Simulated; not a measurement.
# WS₂: a line through a two-coordinate scan, part 2 of 2

One line of a two-coordinate grid on WS2 (P-6m2, No. 187; 6 atoms in the cell): amplitude of mode 4 (134 cm⁻¹) is varied, at amplitude of mode 5 (146 cm⁻¹) = −0.018 Å.

DFT LDA+D3(BJ), scalar-relativistic, plane waves, PAW. The steps go on from the part before.

**7. The run at (0.000 Å, −0.018 Å)**

input.yaml reads:

```yaml
crystal:
  lattice:
    - [3.098772652, 0.0, 0.0]
    - [0.0, 5.3672316744, 0.0]
    - [0.0, 0.0, 16.942628177]
  atoms:
    - { symbol: W, position: [0.0, 0.3333333333, -0.0010506044] }
    - { symbol: W, position: [0.5, 0.8333333333, 0.0010506044] }
    - { symbol: S, position: [0.5, 0.1643120685, 0.9071333359] }
    - { symbol: S, position: [0.0, 0.6690212649, 0.9080106735] }
    - { symbol: S, position: [0.5, 0.1690212649, 0.0919893265] }
    - { symbol: S, position: [0.0, 0.6643120685, 0.0928666641] }
basis:
  ecutwfc: 420
kpoints:
  mp_grid: { grid: [10, 6, 2] }
hamiltonian:
  xc: lda
  pseudopotentials: { kind: paw, paw: { folder: soft_1 } }
  dispersion: d3bj
scf:
  occupations: { method: gaussian, width: 0.05 }
output:
  forces: true
  stress: true
  eigenvalues: true
  write_density: true
  write_potential: true
  elf: true
  volumetric_format: npy
```

Run with:

```console
$ dft run input.yaml --threads 2 --pin off --max-ram 4096MiB --backend cpu --events-out ev --progress --plain --runs-dir out
```

The program printed:

```text
Warning: <dir> the record states the generating functional pbe (its physics header spells it `PBE`), which answers neither for hamiltonian.xc's functional nor for the lda family's — results may be inconsistent (PPs are generated against a specific XC)
Warning: <dir> the record states the generating functional pbe (its physics header spells it `PBE`), which answers neither for hamiltonian.xc's functional nor for the lda family's — results may be inconsistent (PPs are generated against a specific XC)
Warning: the engine holds no damping parameters fitted to this dispersion correction and functional, so the run takes those fitted to pbe (hamiltonian.dispersion, under Limitations)
Warning: RAYON_NUM_THREADS=2 ignored (pool sized by the plan → 2); use --threads N
Engine: dft, aarch64-unknown-linux-gnu
Pseudopotentials: kind: paw
Pseudopotential: W, paw, valence charge 14, recommended cutoff 420 eV (normal), <dir>
Pseudopotential: S, paw, valence charge 6, recommended cutoff 420 eV (normal), <dir>
Functional definition: SPW92
  exchange = slater_x
  correlation = pw_c
Crystal: 6 atoms, lattice volume = 281.787 Å³
Basis set: ecut = 420 eV, 5487 PW (Γ)
Bands: 32, of which v1, the nominal top of the filled ones, is band 26 counted from 1 (25 counted from 0)
Symmetry: 4 space group operations
Space group: Pmn21 (ITA 31), of the structure as read, at distance tolerance 6.6e-5 Å
k-points: 48 of 120 (time reversal used)
Non-local potential: W, projectors of the file, l = 0: 3, l = 1: 2, l = 2: 2, l = 3: 1
Non-local potential: S, projectors of the file, l = 0: 2, l = 1: 2, l = 2: 1
PAW form: soft (Blöchl's): semilocal exchange-correlation on the pseudo side does not see the compensation charge
PAW frozen core: W, regenerated for the run's functional, and the local potential with it (the file was generated under x = pbe(κ = 0.804, μ = 0.2195149727645171), c = pbe(β = 0.06672455060314922))
PAW frozen core: S, regenerated for the run's functional, and the local potential with it (the file was generated under x = pbe(κ = 0.804, μ = 0.2195149727645171), c = pbe(β = 0.06672455060314922))
PAW one-centre angular grid: W, 590 points (default); XC on 64 Gauss nodes
PAW one-centre angular grid: S, 110 points (default); XC on 64 Gauss nodes
Initial density: superposition of atomic densities (neutral atoms: chi_scale 0, normalization atom)
Initial wavefunctions: pseudopotential atomic-orbital guess
Functional: x = slater, c = lda
SCF iter   1: F=—  HF=-23747.744309 eV  |F-HF|=—  |Δ(HF+E_count)|=         —  Δρ=2.71e-2  dr2=2.75e0  ethr=3.10e-3  ⟨swp⟩=11.5  Hψ=9875  notcnv=0
preconditioner: auto → Resta (q_TF=auto, 2.059 Å⁻¹)  ε∞=3.3  [insulator: Δε(μ)=2.157 eV  Ē_g=8.818 eV  σ=0.050 eV  W_gap=1.00  n_scr=30 (ndim 8)  ℏωp=13.3 eV  f_vac=0.598  D(μ)=0.00/eV (n_scr^D=0)  ε∞_Penn≈3.3  vacuum switching on, ρ_ref=5.6e-3 e/Å³]
SCF iter   2: F=—  HF=-23746.907287 eV  |F-HF|=—  |Δ(HF+E_count)|=   8.37e-1  Δρ=1.17e-2  dr2=4.68e-1  ethr=3.10e-3  ⟨swp⟩=2.6  Hψ=2813  notcnv=0  defer=78
SCF iter   3: F=—  HF=-23746.781213 eV  |F-HF|=—  |Δ(HF+E_count)|=   1.26e-1  Δρ=4.17e-3  dr2=9.51e-2  ethr=9.00e-4  ⟨swp⟩=3.9  Hψ=3335  notcnv=0  defer=78
SCF iter   4: F=—  HF=-23746.768170 eV  |F-HF|=—  |Δ(HF+E_count)|=   1.30e-2  Δρ=1.75e-3  dr2=1.47e-2  ethr=1.83e-4  ⟨swp⟩=3.2  Hψ=2580  notcnv=0  defer=76
SCF iter   5: F=—  HF=-23746.766345 eV  |F-HF|=—  |Δ(HF+E_count)|=   1.82e-3  Δρ=5.40e-4  dr2=1.79e-3  ethr=2.84e-5  ⟨swp⟩=2.0  Hψ=2339  notcnv=0  defer=76
SCF iter   6: F=—  HF=-23746.766292 eV  |F-HF|=—  |Δ(HF+E_count)|=   5.25e-5  Δρ=6.45e-5  dr2=3.05e-5  ethr=3.45e-6  ⟨swp⟩=2.0  Hψ=2116  notcnv=0  defer=76
SCF iter   7: F=—  HF=-23746.766358 eV  |F-HF|=—  |Δ(HF+E_count)|=   6.61e-5  Δρ=1.75e-5  dr2=1.58e-6  ethr=5.86e-8  ⟨swp⟩=2.6  Hψ=2890  notcnv=0  defer=76
SCF iter   8: F=—  HF=-23746.766359 eV  |F-HF|=—  |Δ(HF+E_count)|=   2.39e-7  Δρ=8.64e-6  dr2=3.83e-7  ethr=3.05e-9  ⟨swp⟩=2.5  Hψ=2698  notcnv=0  defer=76
SCF iter   9: F=-23746.766358 eV  HF=-23746.766359 eV  |F-HF|=9.22e-9  |Δ(HF+E_count)|=   7.97e-8  Δρ=2.14e-6  dr2=1.66e-8  ethr=1.92e-10  ⟨swp⟩=21.3  Hψ=14918  notcnv=0
SCF 1 converged in 9 iterations: F = -23746.766358 eV  dr2 = 1.66e-8
WARN: The output density's exchange-correlation potential varies sharply where the density is thin. Do not read a vacuum level from v_tot or v_xc, or from such a field of the output density. On a cell that repeats whose density bears no net charge and no dipole along the vacuum's axis use v_es (v_loc + v_h of the components); under efield.dipole_correction with no amplitude use v_es + v_field, which holds any external_charges[].barrier, or the levels of the report's work_function block, which leave it out; under a non-zero efield.amplitude the vacuum is tilted and has no level; on a cell that repeats and bears such a dipole with no correction it is tilted too, and efield.dipole_correction with no amplitude gives each side of its ramp a level where efield: is served; in a cell that repeats whose density bears a net charge (total_charge, or a fill off its count) it is curved and has none; of a slab under crystal.periodic whose density bears no net charge use v_es, which has a level on each side, short of where the two are joined; of another it falls or rises all the way out and has none; of a slab beside external_charges read slab_vacuum_level instead, which it has where they leave it neutral. The grid or the basis barely resolves most such structure, and the values can differ between equally converged runs; as a rule a tighter scf.convergence.dr2_threshold does not remove it. Where the density itself ripples (under the LDA too) a higher basis.ecutwfc lessens it. The files hold the spikes' plane waves up to the density's cutoff. Files: v_tot_of_output_density and the like, and their columns of v_z.tsv (output.write_potential); v_xc_of_output_density and the like, and their columns of v_comp_z.tsv (output.write_potential_components). Measured: with its Gaussian average of σ = 0.25 Å subtracted twice, the exchange-correlation potential is over 0.1 eV at 50 of the grid points where the equally averaged density (valence and model cores) is under 1e-3 e/Å³, and 0.190 eV at the most among them, at an averaged density of 5.9e-6 e/Å³. The input density's (outcome.potential() and, of a run that writes arrays, v_tot and v_xc) is over 0.1 eV, so measured, at 46 points of its own thin density, 0.190 eV at the most. See output.write_potential in the manual, Limitations
SCF converged after 9 iterations
Free energy (F): -23746.766358 eV
Harris-Foulkes:  -23746.766359 eV  (|F-HF|=9.22e-9)
Internal energy: -23746.766358 eV  (E = F + TS)
E sigma→0 (E₀):  -23746.766358 eV
Fermi energy:    1.360158 eV
--- Per-component energies (eV) ---
  E_band       = -929.190384
  E_kinetic    = 1278.812427
  E_local      = -25859.452714  (includes V_loc(G=0)·N_el)
  E_nonlocal   = 104.023720
  E_hartree    = 12361.672821
  E_xc         = -888.309373
  E_vxc        = -799.678109  (∫ρ·V_xc dr)
  E_paw        = -18957.077913  (= ΣΔE_a)
  E_vpaw       = -376.228389  (= ΣTr[D̂ρ^β])
  E_aug_tail   = 0.000299  (compensation charges beyond the density's cutoff)
  E_ewald      = 8214.332023
  E_disp       = -1.946938  (pairwise vdW)
  E_core_change = 1.179289  (= ΣΔE_core)
  E_smearing   = -0.000000  (= −TS)
  E_closure    = -0.000000  (closes the sum)
  Σ components = -23746.766358   (vs F -23746.766358, Δ=0.00e0)
--- Forces (eV/Å), atoms counted from 1 ---
  atom   1  W     -0.00000000    -0.00011231     0.25689052
  atom   2  W      0.00000000    -0.00011231    -0.25689052
  atom   3  S     -0.00000000     0.03199939     0.02518329
  atom   4  S     -0.00000000    -0.03189598    -0.01216227
  atom   5  S     -0.00000000    -0.03189598     0.01216227
  atom   6  S     -0.00000000     0.03199939    -0.02518329
  max |Σ_I F_I| component: 1.78e-5 eV/Å
--- Stress (GPa, compression-positive) ---
       -0.025711      -0.000000       0.000000
       -0.000000      -0.012412      -0.000000
        0.000000      -0.000000      -0.043750
  P = ⅓ Tr σ = -0.0273 GPa (-0.273 kbar)
--- Band table (eV; the first three rows and the last of 48) ---
  k-point 0: bands = ["-73.4193", "-73.3944", "-37.9349", "-37.7438", "-37.6584", "-37.5925", "-37.4877", "-37.4874", "-14.6684", "-12.9146", "-12.2293", "-12.0708", "-6.4059", "-6.2799", "-5.0499", "-4.2148", "-3.0866", "-2.4675", "-2.4668", "-1.9289", "-1.8571", "-1.1314", "-1.1293", "-0.6881", "-0.5732", "0.1127", "3.4664", "3.4931", "3.6012", "3.6628", "3.6732", "3.9130"]
  k-point 1: bands = ["-73.4193", "-73.3944", "-37.9349", "-37.7438", "-37.6584", "-37.5925", "-37.4877", "-37.4875", "-14.6684", "-12.9146", "-12.2293", "-12.0708", "-6.4059", "-6.2800", "-5.0500", "-4.2148", "-3.0866", "-2.4675", "-2.4668", "-1.9289", "-1.8571", "-1.1314", "-1.1294", "-0.6881", "-0.5732", "0.1127", "3.4664", "3.4931", "3.6012", "3.6627", "3.6732", "3.9130"]
  k-point 2: bands = ["-73.4176", "-73.3960", "-37.9060", "-37.7381", "-37.6642", "-37.5855", "-37.5187", "-37.4946", "-14.5394", "-12.8685", "-12.4521", "-12.1400", "-6.1767", "-6.1280", "-4.8667", "-4.1640", "-2.9936", "-2.7830", "-2.3376", "-2.2994", "-1.7989", "-1.3304", "-0.9782", "-0.7806", "-0.7731", "0.0810", "3.3076", "3.3717", "3.4079", "3.5317", "3.5539", "3.7367"]
  k-point 47: bands = ["-73.3943", "-73.3943", "-37.9349", "-37.9349", "-37.6583", "-37.6583", "-37.5927", "-37.5927", "-12.2302", "-12.2302", "-12.0716", "-12.0716", "-6.4070", "-6.4070", "-5.0523", "-5.0523", "-4.2128", "-4.2128", "-3.0879", "-3.0879", "-1.8596", "-1.8596", "-0.6867", "-0.6867", "-0.5742", "-0.5742", "3.5665", "3.5665", "3.9044", "3.9044", "4.4904", "4.4904"]
```

It took 47 s on 2 threads of Arm Neoverse N1, shared host; peak memory 0.61 GiB.

Density in a lattice plane of the grid's cell (edges 5.37 and 16.94 Å, at 0.000 of the third edge), which holds W and S.

Ten even steps from ' ' (0.00 e/Å³) to '@' (5.56 e/Å³):
```
    ..::......  
        ......  
                
                
                
                
                
                
                
                
                
                
                
                
                
                
                
        ......  
    ..::......  
    @@@@::      
```
Columns run along the first of these edges and rows up along the second, over one cell in 8 and 20 even steps from the bottom left corner. Atoms in the plane (fractional): W at (0.33, 1.00), S at (0.67, 0.91), S at (0.66, 0.09).

ELF in the same plane.

Ten even steps from '0' (0.00) to '9' (0.94):
```
11345774
01128146
00007994
00001650
00000000
00000000
00000000
00000000
00000000
00000000
00000000
00000000
00000000
00000000
00000000
00002650
00007994
01128145
11245774
52623124
```
Columns run along the first of these edges and rows up along the second, over one cell in 8 and 20 even steps from the bottom left corner. Atoms in the plane (fractional): W at (0.33, 1.00), S at (0.67, 0.91), S at (0.66, 0.09).

Both are smooth fields of the valence electrons: close to the nuclei they are not physical.

Outside the cores ELF peaks at 0.95 beside S, off the lines to its neighbours, 1.0 Å from S; 0.86 on the S–W line, 0.8 Å from S; 0.54 between the atoms, 1.8 Å from W.

Energy on the map's scale: 6 meV.

**8. Results**

This closing draws on all 2 parts.

```
amplitude of mode 4 (134 cm⁻¹), largest displacement (Å)  step  energy (meV)  slope (meV per Å)  pressure (GPa)  band gap on the k-mesh (eV)  largest force on an atom (eV/Å)
                                                  −0.075     3            95              −2386          −0.013                        1.925                             0.95
                                                  −0.056     4            56              −1790          −0.019                        1.969                             0.73
                                                  −0.037     5            28              −1195          −0.024                        2.010                             0.52
                                                  −0.019     6            11               −599          −0.026                        2.045                             0.34
                                                   0.000     7             6                  0          −0.027                        2.048                             0.26
                                                   0.019     –            11                599          −0.026                        2.045                             0.34
                                                   0.037     –            28               1195          −0.024                        2.010                             0.52
                                                   0.056     –            56                  –          −0.019                        1.969                             0.73
                                                   0.075     –            95               2386          −0.013                        1.925                             0.95
```

Energies count from the relaxed high-symmetry cell. Rows without a step come from runs not printed here or follow by symmetry. Slopes come from the forces (and the stress, where the cell changes), not from differences of energies.

Of the points computed the energy is lowest at 0.000 Å, 6 meV from the zero. Energies and slopes round the minimum, fitted together, put the minimum at 0.0000 Å, with a curvature of about 32000 meV per Å². The highest point computed, at −0.075 Å, lies 90 meV above the lowest. This is one cut through a surface in two coordinates; the map's lowest point lies off it. With the other coordinates free, the energies away from the reference would be the same or lower. These runs have no spin-orbit coupling; with W it would split and shift bands.

These are semilocal Kohn-Sham gaps, which aren't the measured quantity. Such gaps usually fall short of the measured ones.
